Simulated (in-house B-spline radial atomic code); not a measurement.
# Ac⁶⁶⁺: excited configurations

How much energy does it take to promote electrons of Ac⁶⁶⁺ to other shells? Each configuration is solved by itself and compared with the reference.

Method: Dirac-Hartree-Fock, average of configuration, Fermi nucleus, basis-set limit. Code: in-house B-spline radial atomic code version 1.

## Step 1: The system

| Property | Result |
| --- | --- |
| element | actinium (Z = 89) |
| charge | +66 |
| electrons | 23 |
| configuration | [Ar] 3d5 |
| Hamiltonian | Dirac-Coulomb |
| nucleus | Fermi, rms radius 5.670 fm |

The outer shells:

[Ar] 3d5
```
[Ar] core
3d [↑ ][↑ ][↑ ][↑ ][↑ ]
```

The boxes draw the filling by Hund's rule, which heavy ions in jj coupling don't follow; these runs average over all states of the configuration.

Input settings:

```ini
Z = 89
electrons = 23.0
configuration = [Ar] 3d5
hamiltonian = dirac
method = hf
spin_polarised = False
nucleus = fermi
rms_radius = 5.669742287528599
mass_number = 227
atomic_mass = 227.027750594
speed_of_light = 137.035999084
```

This reference run was done before. Its total energy is -21244.445679 hartree, and its levels are (the highest eight at most):

```csv
orbital,occupation,energy (eV),<r> (bohr)
2s1/2,2,-24751.7,0.05910
2p1/2,2,-24022.0,0.04810
2p3/2,4,-20732.2,0.05770
3s1/2,2,-9338.55,0.1485
3p1/2,2,-9028.91,0.1393
3p3/2,4,-8196.83,0.1545
3d3/2,2,-7788.97,0.1323
3d5/2,3,-7612.48,0.1369
```

## Step 2: Run with [Ne] 3s2 3p5 3d5 7p1

Changes to the settings of step 1:

```diff
@@ -2,3 +2,3 @@
 electrons = 23.0
-configuration = [Ar] 3d5
+configuration = [Ne] 3s2 3p5 3d5 7p1
 hamiltonian = dirac
```

The program writes no log. Results of the run, from its result record (rounded, main fields):

```text
{
  "status": "converged",
  "scf [iteration, energy, orbital gradient]": [
    [1, -20909.2853799, 16.6],
    [2, -20982.6413312, 0.814],
    [3, -20982.9628905, 0.377],
    [4, -20983.0318444, 0.174],
    [5, -20983.0505336, 0.0142],
    [6, -20983.0506389, 3.99e-05],
    [7, -20983.0506389, 3.72e-07]
  ],
  "energy [hartree]": {"total": -20983.0506389, "kinetic": 25973.7088867, "nuclear": -49225.9728664, "coulomb": 2509.76810662, "exact_exchange": -240.554765819},
  "breit [hartree]": {"gaunt": 32.19937, "retardation": -3.156598, "frequency_dependence": -0.799186},
  "qed [hartree]": {"self_energy": 29.05484, "uehling": -6.927936, "wichmann_kroll": 0.3545474},
  "recoil [hartree]": 0.03315033,
  "total_with_corrections [hartree]": -20932.2924496,
  "orbitals [hartree, bohr; first row names the columns]": [
    ["name", "occ", "eps", "<r>"],
    ["1s1/2", 2.0, -4137.8914, 0.014328],
    ["2s1/2", 2.0, -915.63072, 0.059058],
    ["2p1/2", 2.0, -888.99773, 0.048096],
    ["2p3/2", 4.0, -767.88665, 0.057698],
    ["3s1/2", 2.0, -347.1326, 0.14808],
    ["3p1/2", 1.6667, -336.29735, 0.13872],
    ["3p3/2", 3.3333, -305.50649, 0.15376],
    ["3d3/2", 2.0, -290.76348, 0.13165],
    ["3d5/2", 3.0, -284.22062, 0.13616],
    ["7p1/2", 0.33333, -51.199562, 0.96633],
    ["7p3/2", 0.66667, -49.319741, 1.0038]
  ],
  "sum_r [bohr^k]": {"-1": 553.2106, "1": 3.176746, "2": 1.414918},
  "energy_minus_base [hartree]": 261.39504,
  "energy_minus_base_with_corrections [hartree]": 260.867523
}
```

Wall time 0.37 s (1 thread, shared host).

energy_minus_base is the energy less that of the reference run.

## Step 3: Configuration [Ar] 3d4 4p1

Changes to the settings of step 2:

```diff
@@ -2,3 +2,3 @@
 electrons = 23.0
-configuration = [Ne] 3s2 3p5 3d5 7p1
+configuration = [Ar] 3d4 4p1
 hamiltonian = dirac
```

From the record:

```text
{
  "status": "converged",
  "scf [iteration, energy, orbital gradient]": [
    [1, -21056.4244948, 14.3],
    [2, -21125.6498888, 0.699],
    [3, -21125.982469, 0.321],
    [4, -21126.0531897, 0.148],
    [5, -21126.0721482, 0.0118],
    [6, -21126.0722659, 3.52e-05],
    [7, -21126.0722659, 3.3e-07]
  ],
  "energy [hartree]": {"total": -21126.0722659, "kinetic": 26169.4730186, "nuclear": -49616.8543407, "coulomb": 2567.05687404, "exact_exchange": -245.747817813},
  "breit [hartree]": {"gaunt": 32.7053, "retardation": -3.226873, "frequency_dependence": -0.8293999},
  "qed [hartree]": {"self_energy": 29.13717, "uehling": -6.934943, "wichmann_kroll": 0.3550222},
  "recoil [hartree]": 0.03331109,
  "total_with_corrections [hartree]": -21074.8326821,
  "orbitals [hartree, bohr; first row names the columns]": [
    ["name", "occ", "eps", "<r>"],
    ["1s1/2", 2.0, -4134.0356, 0.01433],
    ["2s1/2", 2.0, -913.1792, 0.05908],
    ["2p1/2", 2.0, -886.39678, 0.048079],
    ["2p3/2", 4.0, -765.45285, 0.057664],
    ["3s1/2", 2.0, -345.37349, 0.14811],
    ["3p1/2", 2.0, -334.09769, 0.13882],
    ["3p3/2", 4.0, -303.30029, 0.15392],
    ["3d3/2", 1.6, -288.85608, 0.13169],
    ["3d5/2", 2.4, -282.3059, 0.13621],
    ["4p1/2", 0.33333, -171.39839, 0.27907],
    ["4p3/2", 0.66667, -160.12258, 0.3]
  ],
  "sum_r [bohr^k]": {"-1": 557.6026, "1": 2.493825, "2": 0.4174308},
  "energy_minus_base [hartree]": 118.373413,
  "energy_minus_base_with_corrections [hartree]": 118.327291
}
```

Run time: 0.32 s. Hardware: 1 thread, shared host.

## Step 4: Configuration [Ne] 3s2 3p5 3d5 5f1

Changes to the settings of step 3:

```diff
@@ -2,3 +2,3 @@
 electrons = 23.0
-configuration = [Ar] 3d4 4p1
+configuration = [Ne] 3s2 3p5 3d5 5f1
 hamiltonian = dirac
```

From the record:

```text
{
  "status": "converged",
  "scf [iteration, energy, orbital gradient]": [
    [1, -20951.6121092, 16.6],
    [2, -21024.9252665, 0.811],
    [3, -21025.2490872, 0.376],
    [4, -21025.3184682, 0.174],
    [5, -21025.3372548, 0.0142],
    [6, -21025.3373615, 3.88e-05],
    [7, -21025.3373615, 3.44e-07]
  ],
  "energy [hartree]": {"total": -21025.3373615, "kinetic": 26013.5071838, "nuclear": -49337.3910619, "coulomb": 2539.36532821, "exact_exchange": -240.818811542},
  "breit [hartree]": {"gaunt": 32.17757, "retardation": -3.15411, "frequency_dependence": -0.7974014},
  "qed [hartree]": {"self_energy": 29.04973, "uehling": -6.927445, "wichmann_kroll": 0.3545166},
  "recoil [hartree]": 0.0332524,
  "total_with_corrections [hartree]": -20974.6012482,
  "orbitals [hartree, bohr; first row names the columns]": [
    ["name", "occ", "eps", "<r>"],
    ["1s1/2", 2.0, -4136.6097, 0.014328],
    ["2s1/2", 2.0, -914.26244, 0.059056],
    ["2p1/2", 2.0, -887.64278, 0.048094],
    ["2p3/2", 4.0, -766.51871, 0.057696],
    ["3s1/2", 2.0, -345.81464, 0.14812],
    ["3p1/2", 1.6667, -334.96851, 0.13877],
    ["3p3/2", 3.3333, -304.20087, 0.15383],
    ["3d3/2", 2.0, -289.4308, 0.1317],
    ["3d5/2", 3.0, -282.89246, 0.13622],
    ["5f5/2", 0.42857, -92.497552, 0.45167],
    ["5f7/2", 0.57143, -92.036541, 0.45476]
  ],
  "sum_r [bohr^k]": {"-1": 554.4625, "1": 2.639506, "2": 0.5487838},
  "energy_minus_base [hartree]": 219.108317,
  "energy_minus_base_with_corrections [hartree]": 218.558725
}
```

Run time: 0.43 s. Hardware: 1 thread, shared host.

## Step 5: Configuration [Ar] 3d4 5s1

Changes to the settings of step 4:

```diff
@@ -2,3 +2,3 @@
 electrons = 23.0
-configuration = [Ne] 3s2 3p5 3d5 5f1
+configuration = [Ar] 3d4 5s1
 hamiltonian = dirac
```

From the record:

```text
{
  "status": "converged",
  "scf [iteration, energy, orbital gradient]": [
    [1, -20999.2827282, 14.5],
    [2, -21069.2484189, 0.626],
    [3, -21069.5219521, 0.29],
    [4, -21069.5810803, 0.134],
    [5, -21069.5972956, 0.0101],
    [6, -21069.5973768, 2.14e-05],
    [7, -21069.5973768, 3.2e-07]
  ],
  "energy [hartree]": {"total": -21069.5973768, "kinetic": 26115.0137762, "nuclear": -49476.0547815, "coulomb": 2536.53589308, "exact_exchange": -245.092264581},
  "breit [hartree]": {"gaunt": 32.56351, "retardation": -3.200391, "frequency_dependence": -0.8194238},
  "qed [hartree]": {"self_energy": 29.1959, "uehling": -6.952625, "wichmann_kroll": 0.3558423},
  "recoil [hartree]": 0.03338917,
  "total_with_corrections [hartree]": -21018.4211801,
  "orbitals [hartree, bohr; first row names the columns]": [
    ["name", "occ", "eps", "<r>"],
    ["1s1/2", 2.0, -4135.8091, 0.01433],
    ["2s1/2", 2.0, -914.70951, 0.059067],
    ["2p1/2", 2.0, -887.93423, 0.048072],
    ["2p3/2", 4.0, -766.9449, 0.057654],
    ["3s1/2", 2.0, -346.58216, 0.14801],
    ["3p1/2", 2.0, -335.27667, 0.13874],
    ["3p3/2", 4.0, -304.43921, 0.15381],
    ["3d3/2", 1.6, -290.08617, 0.13158],
    ["3d5/2", 2.4, -283.52301, 0.1361],
    ["5s1/2", 1.0, -107.40086, 0.4679]
  ],
  "sum_r [bohr^k]": {"-1": 556.0209, "1": 2.66737, "2": 0.5649219},
  "energy_minus_base [hartree]": 174.848302,
  "energy_minus_base_with_corrections [hartree]": 174.738793
}
```

It took 0.31 s on 1 thread, shared host.

Radial density 4πr²n(r) and radial functions P(r) = rR(r):

```csv
r (bohr),4πr²n,3d5/2,5s1/2
0.00123,25.21,0.0001,0.2526
0.00180,40.74,0.0003,0.3166
0.00263,62.63,0.0009,0.3833
0.00384,89.87,0.0026,0.4403
0.00561,117.1,0.0075,0.4634
0.00819,133.7,0.0212,0.4136
0.0120,130.7,0.0583,0.2414
0.0175,118.1,0.1507,-0.0746
0.0255,126.8,0.3633,-0.4677
0.0372,156.9,0.7963,-0.6938
0.0543,143.5,1.5205,-0.3790
0.0793,93.70,2.3836,0.4987
0.116,99.02,2.8186,0.9190
0.169,74.77,2.2312,-0.2569
0.247,16.58,0.9873,-1.2278
0.360,0.9311,0.1899,0.6651
0.526,3.272,0.0105,1.8084
0.768,0.2818,0.0001,0.5306
1.12,0.0005549,0.0000,0.0235
1.64,7.553e-09,0.0000,0.0001
```

On the record's full grid the radial density has clear maxima near r = 0.0099, 0.045, 0.12, 0.53 bohr.

## Step 6: Configuration [Ne] 3s2 3p5 3d5 4f1

Changes to the settings of step 5:

```diff
@@ -2,3 +2,3 @@
 electrons = 23.0
-configuration = [Ar] 3d4 5s1
+configuration = [Ne] 3s2 3p5 3d5 4f1
 hamiltonian = dirac
```

From the record:

```text
{
  "status": "converged",
  "scf [iteration, energy, orbital gradient]": [
    [1, -21004.3005767, 16.6],
    [2, -21077.2497169, 0.81],
    [3, -21077.5938362, 0.375],
    [4, -21077.667013, 0.173],
    [5, -21077.6866369, 0.0143],
    [6, -21077.6867582, 2.57e-05],
    [7, -21077.6867582, 5.57e-07]
  ],
  "energy [hartree]": {"total": -21077.6867582, "kinetic": 26065.7843954, "nuclear": -49475.1965352, "coulomb": 2573.21690361, "exact_exchange": -241.491522025},
  "breit [hartree]": {"gaunt": 32.1981, "retardation": -3.159191, "frequency_dependence": -0.7971345},
  "qed [hartree]": {"self_energy": 29.04792, "uehling": -6.927134, "wichmann_kroll": 0.3545008},
  "recoil [hartree]": 0.0332738,
  "total_with_corrections [hartree]": -21026.9364228,
  "orbitals [hartree, bohr; first row names the columns]": [
    ["name", "occ", "eps", "<r>"],
    ["1s1/2", 2.0, -4135.0533, 0.014328],
    ["2s1/2", 2.0, -912.6897, 0.059056],
    ["2p1/2", 2.0, -886.07318, 0.048094],
    ["2p3/2", 4.0, -764.94676, 0.057697],
    ["3s1/2", 2.0, -344.35455, 0.14821],
    ["3p1/2", 1.6667, -333.49407, 0.13886],
    ["3p3/2", 3.3333, -302.77083, 0.15396],
    ["3d3/2", 2.0, -287.95423, 0.13182],
    ["3d5/2", 3.0, -281.42498, 0.13635],
    ["4f5/2", 0.42857, -145.0802, 0.25356],
    ["4f7/2", 0.57143, -144.22209, 0.25618]
  ],
  "sum_r [bohr^k]": {"-1": 556.0109, "1": 2.442552, "2": 0.388078},
  "energy_minus_base [hartree]": 166.758921,
  "energy_minus_base_with_corrections [hartree]": 166.22355
}
```

It took 0.42 s on 1 thread, shared host.

## Step 7: All configurations in order

| net move | configuration | energy above the reference (eV) | with Breit, QED, recoil (eV) | largest <r> (bohr) |
| --- | --- | --- | --- | --- |
| 3d → 4p | [Ar] 3d4 4p1 | 3221.10 | 3219.85 | 0.300 |
| 3p → 4f | [Ne] 3s2 3p5 3d5 4f1 | 4537.74 | 4523.17 | 0.256 |
| 3d → 5s | [Ar] 3d4 5s1 | 4757.86 | 4754.88 | 0.468 |
| 3p → 5f | [Ne] 3s2 3p5 3d5 5f1 | 5962.24 | 5947.29 | 0.455 |
| 3p → 7p | [Ne] 3s2 3p5 3d5 7p1 | 7112.92 | 7098.57 | 1.00 |

Quantum defects of the promoted electron, δ = n − ζ/√(−2ε) with ζ = 67 and ε its orbital energy in hartree:

| promotion | δ |
| --- | --- |
| 3d → 4p | 0.299 |
| 3p → 4f | 0.060 |
| 3d → 5s | 0.429 |
| 3p → 5f | 0.067 |
| 3p → 7p | 0.296 |

What this shows: The energies run from 3221.10 eV (3d → 4p) to 7112.92 eV (3p → 7p). Of those tabulated, the defect is largest for 5s (0.43) and least for 4f (0.06); at this charge much of the defect is relativistic. Two partly filled shells share a symmetry and can mix in the average, which may lower the energy, for: 3p → 7p. These are averages over configurations, without correlation, not spectroscopic levels.
